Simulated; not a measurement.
# Pb: response to strain, part 2 of 2

Aim: deform Pb (zz strain of -3 %) and compute stress, forces and field gradients with LAPW, PAW and all-electron datasets made for the crystal.

DFT PBEsol; a database cell (COD). «Crystal datasets» are all-electron PAW datasets made for this crystal.

## (5) Datasets made for this crystal

Input file input.yaml:

```yaml
crystal:
  lattice:
    - [3.4800006906, 0.0, 0.0]
    - [-1.7400003453, 3.0137690032, 0.0]
    - [0.0, 0.0, 5.4223]
  atoms:
    - { symbol: Pb, position: [0.3333333333, 0.6666666667, 0.25] }
    - { symbol: Pb, position: [0.6666666667, 0.3333333333, 0.75] }
kpoints:
  mp_grid: { grid: [12, 12, 7] }
scf:
  occupations: { method: fermi_dirac, width: 0.05 }
hamiltonian:
  xc: pbesol
  pseudopotentials: { kind: all_electron, datasets: crystal }
output:
  forces: true
  stress: true
  eigenvalues: true
  efg: { contact_densities: true }
```

On the command line:

```
$ dft run input.yaml --threads 1 --pin off --max-ram 3072MiB --backend cpu --events-out ev --progress --plain --runs-dir out
```

What it wrote:

```text
hamiltonian.pseudopotentials.datasets: crystal makes datasets for this crystal and solves the spheres of its atoms anew in each pass: cutoff 260.0 eV, the density's 1040.0 eV; for an error of 0.50 meV an atom under PBE, 1.0 meV for the cell; an energy difference from a run of another recipe may be off by several times the error for the cell, under r2SCAN by more, where some 0.1 meV an atom stays at smaller errors; Pb in spheres of 1.376 Å, 14 of its electrons in bands
band count auto-derived: 20 (N_el = 28.0; filled up to band 14; 18 by the electrons, moments and atoms)
Pb: output.efg is read without spin–orbit coupling, which moves field gradients at and beside such atoms by some per cent and up to a factor of two; PAW files take it under magnetization.noncollinear and magnetization.spin_orbit
Engine: dft
Pseudopotentials: kind: all_electron
Pseudopotential: Pb, paw, valence charge 14, recommended cutoff 260 eV (normal), Koelling and Harmon's equation, gaussian nucleus
Functional definition: PBEsol
  exchange = pbesol_x
  correlation = pbesol_c
Crystal: 2 atoms, lattice volume = 56.869 Å³
Basis set: ecut = 260 eV, 537 PW (Γ), exchange–correlation on 40×40×60 points (8 copies of the dense FFT grid, shifted against one another)
Bands: 20, of which v1, the nominal top of the filled ones, is band 14 counted from 1 (13 counted from 0)
Symmetry: 24 space group operations
Space group: P63/mmc (ITA 194), of the structure as read, at distance tolerance 3.8e-5 Å
k-points: 76 of 1008
Non-local potential: Pb, projectors of the file, l = 0: 1, l = 1: 1, l = 2: 2
PAW form: soft (Blöchl's): semilocal exchange-correlation on the pseudo side does not see the compensation charge
PAW one-centre angular grid: Pb, 590 points (default); XC on its mesh's 1809 points in the sphere
Initial density: superposition of atomic densities (neutral atoms: chi_scale 0, normalization atom)
Initial wavefunctions: pseudopotential atomic-orbital guess
Functional: x = pbesol(κ = 0.804, μ = 0.12345679012345678), c = pbesol(β = 0.046)
iter 1 solved again at ethr=3.75e-4 eV; its pass at ethr=1.00e-1 eV (dr2=1.05e-1 eV) is discarded
SCF iter   1: F=—  HF=-1135830.326751 eV  |F-HF|=—  |Δ(HF+E_count)|=         —  Δρ=1.10e-2  dr2=1.00e-1  ethr=3.75e-4  ⟨swp⟩=4.5  Hψ=8850  notcnv=0
preconditioner: auto → Kerker (q_TF=auto, 2.424 Å⁻¹)  [metal: Δε(μ)=0.055 eV  Ē_g=18.364 eV  σ=0.050 eV  W_gap=0.27  n_scr=22 (ndim 8)  ℏωp=26.1 eV  f_vac=0.000  D(μ)=0.74/eV (n_scr^D=2)]
SCF iter   2: F=—  HF=-1135830.292806 eV  |F-HF|=—  |Δ(HF+E_count)|=   3.39e-2  Δρ=7.20e-3  dr2=4.43e-2  ethr=3.57e-4  ⟨swp⟩=2.3  Hψ=2871  notcnv=0  defer=5
iter 3 solved again at ethr=7.03e-6 eV; its pass at ethr=1.58e-4 eV (dr2=1.97e-3 eV) is discarded
SCF iter   3: F=—  HF=-1135830.265316 eV  |F-HF|=—  |Δ(HF+E_count)|=   2.75e-2  Δρ=1.59e-3  dr2=1.90e-3  ethr=7.03e-6  ⟨swp⟩=2.0  Hψ=5882  notcnv=0
SCF iter   4: F=—  HF=-1135830.265271 eV  |F-HF|=—  |Δ(HF+E_count)|=   4.56e-5  Δρ=9.39e-4  dr2=5.49e-4  ethr=6.80e-6  ⟨swp⟩=3.0  Hψ=2977  notcnv=0
SCF iter   5: F=—  HF=-1135830.265474 eV  |F-HF|=—  |Δ(HF+E_count)|=   2.03e-4  Δρ=1.56e-4  dr2=9.28e-6  ethr=1.96e-6  ⟨swp⟩=3.0  Hψ=4477  notcnv=0
SCF iter   6: F=—  HF=-1135830.265470 eV  |F-HF|=—  |Δ(HF+E_count)|=   3.70e-6  Δρ=6.13e-5  dr2=1.62e-6  ethr=3.32e-8  ⟨swp⟩=3.0  Hψ=2779  notcnv=0
SCF iter   7: F=-1135830.265470 eV  HF=-1135830.265470 eV  |F-HF|=4.66e-9  |Δ(HF+E_count)|=   6.26e-8  Δρ=9.59e-6  dr2=5.35e-8  ethr=5.77e-9  ⟨swp⟩=3.0  Hψ=2744  notcnv=0
SCF 1 converged in 7 iterations: F = -1135830.265470 eV  dr2 = 5.35e-8
  Residual-converged pass: ⟨swp⟩=3.4  Hψ=3676  notcnv=0  max |occ|·‖R‖ = 5.3e-6 eV (tolerance 5.3e-6 eV)  dr2=5.28e-8  dr2_onsite=3.00e-8  max |Δocc| = 1.9e-10
SCF converged after 7 iterations
Free energy (F): -1135830.265470 eV
Harris-Foulkes:  -1135830.265470 eV  (|F-HF|=4.66e-9)
Internal energy: -1135830.258893 eV  (E = F + TS)
E sigma→0 (E₀):  -1135830.262181 eV
Entropy (-TS):   -0.006578 eV (-3.289 meV/atom)
Past the cutoff: the bands carry plane waves up to 1.75 times it, of which those up to 1.5 times it add -0.000343 eV an atom, each by itself; the spheres take 0.000696 eV an atom off the energy for waves past 1.75 times it
By the cutoff:   a pressure is off by up to 0.009 GPa (1.2 times the spheres' own share and the shells' term, over an atom's volume, and 0.004 GPa: a bound that held against runs at twice the plane waves)
Past the cutoffs: a stress includes 0.0005 GPa for waves and charges beyond them, in addition to the slope of what the spheres take
In the spheres:  the bands' charges fall short by 7.1e-7 e at most (sound up to 1e-3)
Fermi energy:    16.768305 eV
--- Per-component energies (eV) ---
  The terms above E_closure are by the made datasets' own strengths, without shells solved beside the bands.
--- Forces (eV/Å), atoms counted from 1 ---
  atom   1  Pb     0.00000000     0.00000000     0.00000000
  atom   2  Pb    -0.00000000    -0.00000000    -0.00000000
  max |Σ_I F_I| component: 9.25e-18 eV/Å
--- Stress (GPa, compression-positive) ---
        1.980888       0.000000       0.000000
        0.000000       1.980888      -0.000000
        0.000000      -0.000000       3.542749
  P = ⅓ Tr σ = 2.5015 GPa (25.015 kbar)
--- PAW observables at the nuclei: V_zz in 10²¹ V/m², potentials from the cell's mean, atoms counted from 1 ---
  atom   1  Pb V_zz =    -2.830729   η = 0.0000   by run symmetry: allowed
            electrostatic potential = -17480.133986 V   contact ρ = 16500236.904416 e/Å³
  atom   2  Pb V_zz =    -2.830729   η = 0.0000   by run symmetry: allowed
            electrostatic potential = -17480.133986 V   contact ρ = 16500236.904416 e/Å³
--- Band table (eV; the first three rows and the last of 76) ---
  k-point 0: bands = ["-0.3468", "-0.2644", "-0.2573", "-0.2573", "-0.2264", "-0.2264", "-0.2208", "-0.2208", "0.0250", "0.0250", "4.5521", "9.0300", "12.3540", "22.1398", "22.1398", "24.2217", "24.2217", "25.3470"]
  k-point 1: bands = ["-0.3407", "-0.2797", "-0.2797", "-0.2660", "-0.2350", "-0.2350", "-0.1847", "-0.1847", "0.0199", "0.0199", "4.6647", "8.4219", "13.1930", "22.2327", "22.2327", "24.1199", "24.1199", "24.3744"]
  k-point 2: bands = ["-0.3246", "-0.2968", "-0.2968", "-0.2721", "-0.2563", "-0.2563", "-0.1291", "-0.1291", "0.0029", "0.0029", "5.0046", "7.3576", "14.9472", "21.9345", "22.5005", "22.5005", "23.8224", "23.8224"]
  k-point 75: bands = ["-0.3541", "-0.3541", "-0.2584", "-0.1570", "-0.1347", "-0.1347", "-0.1281", "-0.1140", "0.0283", "0.0283", "9.6628", "9.6628", "14.0079", "14.0079", "14.7560", "15.5491", "22.1670", "22.1670"]
```

Wall time 9 s (1 thread of Intel Xeon Platinum 8488C (Sapphire Rapids), shared host); peak memory 0.48 GiB.

Result: pressure 2.50 GPa; no gap; Vzz Pb1 -2.83 (η = 0.00) (10²¹ V/m²).

## (6) Side by side

Stress (GPa, compression positive):

```tsv
method	xx	yy	zz	yz	xz	xy
LAPW	1.98	1.98	3.54	0.00	0.00	0.00
PAW	1.97	1.97	3.53	0.00	0.00	0.00
crystal datasets	1.98	1.98	3.54	0.00	0.00	0.00
```

```
          method  pressure (GPa)  Vzz Pb1 (10²¹ V/m²)  SCF cycles, all passes
            LAPW            2.50                    –                       6
             PAW            2.49                -2.79                       7
crystal datasets            2.50                -2.83                       7
```

## (7) Results

The summary covers parts 1 to 2.

```
                                 quantity                                           value
                                 pressure  LAPW 2.50, PAW 2.49, crystal datasets 2.50 GPa
largest shear or deviatoric stress (LAPW)                                        1.04 GPa
```

What this shows: The largest part of the stress beyond the pressure is 1.04 GPa in size, in the zz component; the atoms are carried along and not relaxed. No run of the undeformed cell stands beside it, so the pressure holds what the given cell had before the change. PAW: stress within 0.01 GPa of LAPW. Crystal datasets: stress within 0.01 GPa of LAPW. Spin-orbit coupling is left out, though the cell holds Pb; in elements this heavy it can shift bands and gaps by tenths of an eV.
